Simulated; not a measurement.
# BeAs+ (triplet): one geometry, many settings at distance As1–Be2 = 2.126 Å

What do other methods and options give for BeAs+ (triplet) at this geometry, and how long do they take?

Computed with an electronic-structure code, Gaussian basis. Level: the settings change from run to run.

52 further runs of the same task are left out: 25 for a known fault of the program, 2 for a mislabelled method, 20 that didn't finish, 5 set aside as unsound or not needed.

### Step 1. The geometry

The geometry derives from a PBE0/def2-TZVP stationary point (not a proven minimum). One bond is set to the value named and the two fragments are kept rigid. No spin-orbit coupling is included. The filled d shell of As may be among the frozen orbitals whatever the setting's name suggests; the logs give the count.

2 atoms, charge 1, spin multiplicity 3.

Atoms are counted from 1 here; the program's logs count them from 0.

Bond lengths: As1–Be2 2.126 Å.

### Step 2. CASSCF(4,7)/cc-pVDZ

in.yaml reads:

```yaml
crystal:
  periodic: [false, false, false]
  atoms:
    - {symbol: As, position_ang: [0.000000, 0.000000, 0.000000]}
    - {symbol: Be, position_ang: [0.000000, 0.000000, 2.125500]}
basis:
  gaussian: {orbitals: cc-pVDZ}
total_charge: 1
magnetization: {spin_polarized: false, initial_magnetization: 2}
correlation: {active_space: {window: {electrons: 4, orbitals: 7}}}
accuracy: high
```

The run is started by

```
$ dft run in.yaml --threads 1 --pin off --events-out ev --progress --plain --max-ram 2393MiB
```

The program printed:

```text
Functional definition: HF
  name "HF"
  cite "Fock, Z. Phys. 61, 126 (1930) doi:10.1007/BF01340294"
  parent pbe
  exchange = exact_x
  correlation = 0
759 factors; integrals over basis functions are off by at most 4.5e-9 eV
mean field evaluation 1: about -61183.9377 eV, gradient 9.7e0 eV
mean field evaluation 2: about -61183.9642 eV, gradient 9.8e0 eV
mean field evaluation 4: about -61184.3838 eV, gradient 1.1e0 eV
mean field evaluation 8: about -61184.3909 eV, gradient 2.9e-3 eV
mean field -61184.39093298 eV, -2248.4848945173 hartree, gradient 1.1e-8 eV, S^2 2.000000; 0 other end points of the search recorded, 0 dependent functions left out
reference -61184.39093298 eV, -2248.4848945173 hartree; 19, 17 occupied and 22, 24 virtual orbitals, 759 factors
state -61185.46011487 eV, -2248.5241862269 hartree
Total energy: -61185.46011487 eV, -2248.5241862269 hartree
```

Run time: 1.7 s. Hardware: 1 thread of Arm Neoverse V2, shared host.

From the report: 441 determinants; active occupations 1.90, 0.99, 0.99, 0.07, 0.02, 0.02, 0.01.

### Step 3. NEVPT2(4,3)/cc-pVDZ

Changes to in.yaml since step 2:

```diff
@@ -9,3 +9,4 @@
 magnetization: {spin_polarized: false, initial_magnetization: 2}
-correlation: {active_space: {window: {electrons: 4, orbitals: 7}}}
-accuracy: high
+correlation: {method: sc_nevpt2, electrons: all, active_space: {window: {electrons: 4, orbitals: 3}, states: [{multiplicity: 3, weights: [0.5, 1]}], root: 0}}
+scf: {lower_state_search: full}
+output: {forces: true}
```

Same command.

The program printed, cut to the lines that bear on the results:

```text
Functional definition: HF
  name "HF"
  cite "Fock, Z. Phys. 61, 126 (1930) doi:10.1007/BF01340294"
  parent pbe
[...]
763 factors; integrals over basis functions are off by at most 1.9e-7 eV
[...]
mean field -61184.39093284 eV, -2248.4848945122 hartree, gradient 2.3e-6 eV, S^2 2.000000; 6 other end points of the search recorded, 0 dependent functions left out
reference -61184.39093284 eV, -2248.4848945122 hartree; 19, 17 occupied and 22, 24 virtual orbitals, 763 factors
state -61184.28511924 eV, -2248.4810059342 hartree
state -61181.84963223 eV, -2248.3915034373 hartree
state -61184.28511924 eV, -2248.4810059342 hartree; corrected -61187.32628557 eV, -2248.5927667352 hartree
state -61181.84963223 eV, -2248.3915034373 hartree; corrected -61185.05613300 eV, -2248.5093401672 hartree
[...]
Total energy: -61187.32628557 eV, -2248.5927667352 hartree
Atom 0 at     0.000000     0.000000     0.000000 Å, force     0.000000    -0.000000    -0.226762 eV/Å
Atom 1 at     0.000000     0.000000     2.125500 Å, force     0.000000    -0.000000     0.226762 eV/Å
Dipole moment:    -0.000000     0.000000     1.632397 e Å
```

Run time: 2.3 s. Hardware: 1 thread of Arm Neoverse V2, shared host.

From the report: 5 determinants; active occupations (of the averaged states) 1.67, 1.33, 1.00.

### Step 4. MP2 on UHF/6-31G

in.yaml reads:

```yaml
crystal:
  periodic: [false, false, false]
  atoms:
    - {symbol: As, position_ang: [0.000000, 0.000000, 0.000000]}
    - {symbol: Be, position_ang: [0.000000, 0.000000, 2.125500]}
basis:
  gaussian: {orbitals: 6-31G}
total_charge: 1
magnetization: {spin_polarized: true, initial_magnetization: 2}
correlation: {method: mp2, electrons: outside_noble_gas}
accuracy: high
scf: {lower_state_search: off}
```

The command is unchanged.

The program printed, cut to the lines that bear on the results:

```text
Functional definition: HF
  name "HF"
  cite "Fock, Z. Phys. 61, 126 (1930) doi:10.1007/BF01340294"
  parent pbe
[...]
616 factors; integrals over basis functions are off by at most 3.9e-9 eV
[...]
mean field -61175.82339014 eV, -2248.1700431251 hartree, gradient 1.6e-8 eV, S^2 2.283315; 0 other end points of the search recorded, 0 dependent functions left out
15 core orbitals not correlated: weight in the atoms' cores, before any rotation towards them, 0.999 or more for the frozen orbitals, at most 0.000 for the correlated occupied ones
reference -61175.82339014 eV, -2248.1700431251 hartree; 4, 2 occupied and 19, 21 virtual orbitals, 616 factors
second order -1.04760031 eV of doubles, -0.00000000 eV of singles
Total energy: -61176.87099045 eV, -2248.2085417265 hartree
Checks for a lower state left out: stability, starts, cluster_reference, orbital_swaps, neighbouring_geometries, increment
```

Run time: 0.48 s. Hardware: 1 thread of Arm Neoverse V2, shared host.

From the report: ⟨S²⟩ of the determinant 2.283 (pure triplet: 2.00).

### Step 5. NEVPT2(2,5)/cc-pVDZ

in.yaml reads:

```yaml
crystal:
  periodic: [false, false, false]
  atoms:
    - {symbol: As, position_ang: [0.000000, 0.000000, 0.000000]}
    - {symbol: Be, position_ang: [0.000000, 0.000000, 2.125500]}
basis:
  gaussian: {orbitals: cc-pVDZ}
total_charge: 1
magnetization: {spin_polarized: false, initial_magnetization: 2}
correlation: {method: sc_nevpt2, electrons: outside_noble_gas, active_space: {window: {electrons: 2, orbitals: 5}, states: [{multiplicity: 3, weights: [1, 0.5]}], root: 0}}
output: {forces: true}
```

The command is unchanged.

The program printed, cut to the lines that bear on the results:

```text
Functional definition: HF
  name "HF"
  cite "Fock, Z. Phys. 61, 126 (1930) doi:10.1007/BF01340294"
  parent pbe
[...]
763 factors; integrals over basis functions are off by at most 1.9e-7 eV
[...]
mean field -61184.39093284 eV, -2248.4848945122 hartree, gradient 2.3e-6 eV, S^2 2.000000; 0 other end points of the search recorded, 0 dependent functions left out
reference -61184.39093284 eV, -2248.4848945122 hartree; 19, 17 occupied and 22, 24 virtual orbitals, 763 factors
state -61184.37519451 eV, -2248.4843161390 hartree
state -61182.51821262 eV, -2248.4160733136 hartree
state -61184.37519451 eV, -2248.4843161390 hartree; corrected -61186.84607675 eV, -2248.5751193867 hartree
state -61182.51821262 eV, -2248.4160733136 hartree; corrected -61184.83501955 eV, -2248.5012143976 hartree
[...]
Total energy: -61186.84607675 eV, -2248.5751193867 hartree
Atom 0 at     0.000000     0.000000     0.000000 Å, force     0.000000    -0.000000    -0.448396 eV/Å
Atom 1 at     0.000000     0.000000     2.125500 Å, force    -0.000000     0.000000     0.448396 eV/Å
Dipole moment:     0.000000     0.000000     1.593552 e Å
```

It took 2 s on 1 thread of Arm Neoverse V2, shared host.

From the report: 17 determinants; active occupations (of the averaged states) 0.99, 0.66, 0.33, 0.01, 0.00.

### Step 6. CCSD(T)/cc-pVDZ

in.yaml reads:

```yaml
crystal:
  periodic: [false, false, false]
  atoms:
    - {symbol: As, position_ang: [0.000000, 0.000000, 0.000000]}
    - {symbol: Be, position_ang: [0.000000, 0.000000, 2.125500]}
basis:
  gaussian: {orbitals: cc-pVDZ}
total_charge: 1
magnetization: {spin_polarized: true, initial_magnetization: 2}
hamiltonian: {xc: {name: PBE0}}
correlation: {method: ccsd_t, electrons: outside_noble_gas}
scf: {omitted_lower_state_checks: [cluster_reference]}
output: {forces: true}
```

The command is unchanged.

The program printed, cut to the lines that bear on the results:

```text
Functional definition: PBE0
  name "PBE0"
  cite "Adamo & Barone, J. Chem. Phys. 110, 6158 (1999) doi:10.1063/1.478522"
  cite "Perdew, Burke & Ernzerhof, Phys. Rev. Lett. 77, 3865 (1996) doi:10.1103/PhysRevLett.77.3865"
  parent pbe
[...]
459 factors; integrals over basis functions are off by at most 8.2e-4 eV
[...]
mean field -61223.27787968 eV, -2249.9139634501 hartree, gradient 3.3e-6 eV, S^2 2.009536; 4 other end points of the search recorded, 0 dependent functions left out
15 core orbitals not correlated: weight in the atoms' cores, before any rotation towards them, 1.000 or more for the frozen orbitals, at most 0.000 for the correlated occupied ones
reference -61184.24258439 eV, -2248.4794428070 hartree; 4, 2 occupied and 22, 24 virtual orbitals, 459 factors
second order -2.42186850 eV of doubles, -0.10054372 eV of singles
cycle   1  -2.82491393 eV  change   -3.0e-1 eV  update   6.5e-2
[...]
cycle  16  -2.97804094 eV  change   -7.0e-7 eV  update   4.7e-7
perturbative correction -0.12531741 eV, -0.0046053300 hartree
[...]
Total energy: -61187.34594274 eV, -2248.5934891229 hartree
Atom 0 at     0.000000     0.000000     0.000000 Å, force    -0.000000    -0.000000    -0.591516 eV/Å
Atom 1 at     0.000000     0.000000     2.125500 Å, force     0.000000     0.000000     0.591516 eV/Å
Dipole moment:     0.000000     0.000000     1.432086 e Å
Checks for a lower state left out: cluster_reference
```

Wall time 3.9 s (1 thread of Arm Neoverse V2, shared host).

From the report: ⟨S²⟩ of the determinant 2.010 (pure triplet: 2.00); correlation -3.1034 eV; T1 0.019; largest double amplitude 0.10. The orbitals are Kohn-Sham ones, so correlation energy and T1 don't compare with those on Hartree-Fock orbitals.

### Step 7. CCSDT on ROHF/cc-pVDZ

in.yaml reads:

```yaml
crystal:
  periodic: [false, false, false]
  atoms:
    - {symbol: As, position_ang: [0.000000, 0.000000, 0.000000]}
    - {symbol: Be, position_ang: [0.000000, 0.000000, 2.125500]}
basis:
  gaussian: {orbitals: cc-pVDZ}
total_charge: 1
magnetization: {spin_polarized: false, initial_magnetization: 2}
correlation: {method: ccsdt, electrons: valence, diis_vectors: 1}
scf: {lower_state_search: full}
```

The command is unchanged.

The program printed, cut to the lines that bear on the results:

```text
Functional definition: HF
  name "HF"
  cite "Fock, Z. Phys. 61, 126 (1930) doi:10.1007/BF01340294"
  parent pbe
[...]
763 factors; integrals over basis functions are off by at most 1.9e-7 eV
[...]
mean field -61184.39093284 eV, -2248.4848945122 hartree, gradient 2.3e-6 eV, S^2 2.000000; 8 other end points of the search recorded, 0 dependent functions left out
[...]
determinant -61184.39093284 eV, -2248.4848945122 hartree, with singles and doubles -61187.79228694 eV, -2248.6098919697 hartree
determinant -61182.93152115 eV, -2248.4312621218 hartree, with singles and doubles -61185.94357454 eV, -2248.5419530423 hartree
determinant -61181.87096969 eV, -2248.3922875744 hartree, with singles and doubles -61185.39362961 eV, -2248.5217429388 hartree
determinant -61180.92392648 eV, -2248.3574843783 hartree, with singles and doubles -61184.00866788 eV, -2248.4708465340 hartree
9 core orbitals not correlated: weight in the atoms' cores, before any rotation towards them, 1.000 or more for the frozen orbitals, at most 0.000 for the correlated occupied ones
reference -61184.39093284 eV, -2248.4848945122 hartree; 10, 8 occupied and 22, 24 virtual orbitals, 763 factors
second order -2.78939057 eV of doubles, -0.07099272 eV of singles
cycle   1  -3.21637620 eV  change   -3.6e-1 eV  update   7.8e-2
[...]
cycle  73  -3.57191426 eV  change    2.1e-7 eV  update   1.3e-6
Total energy: -61187.96284710 eV, -2248.6161599402 hartree
```

Run time: 41 s. Hardware: 1 thread of Arm Neoverse V2, shared host.

From the report: correlation -3.5719 eV; T1 0.024; largest double amplitude 0.12.

### Step 8. All runs side by side

Where basis and cores are those of an earlier FCI/cc-pVDZ run (-61187.5025 eV), and the state is the same kind, the miss against it is given.

```tsv
level	correlated	functions	energy (eV)	from FCI (meV)	time
CASSCF(4,7)/cc-pVDZ		41	-61185.4601	2042.3	1.7 s
NEVPT2(4,3)/cc-pVDZ (lowest root of an average)	all	41	-61187.3263		2.3 s
MP2 on UHF/6-31G	outside noble gas	38	-61176.8710		0.48 s
NEVPT2(2,5)/cc-pVDZ (lowest root of an average)	outside noble gas	41	-61186.8461		2 s
CCSD(T)/cc-pVDZ (on PBE0 orbitals)	outside noble gas	41	-61187.3459	156.5	3.9 s
CCSDT on ROHF/cc-pVDZ	valence	41	-61187.9628		41 s
```

### Step 9. Summary of results

| quantity | value |
| --- | --- |
| runs | 6 |
| quickest | MP2 on UHF/6-31G, 0.48 s |
| slowest | CCSDT on ROHF/cc-pVDZ, 41 s |

**Reading.** Total energies in different bases, with other cores or another treatment of relativity can't be set against each other. CCSDT on ROHF/cc-pVDZ took 85 times as long as MP2 on UHF/6-31G; the jobs differ in more than the method. Hartree-Fock, CASSCF and CASCI lack dynamic correlation by design. Cores frozen from Kohn-Sham orbitals shift the total energy.
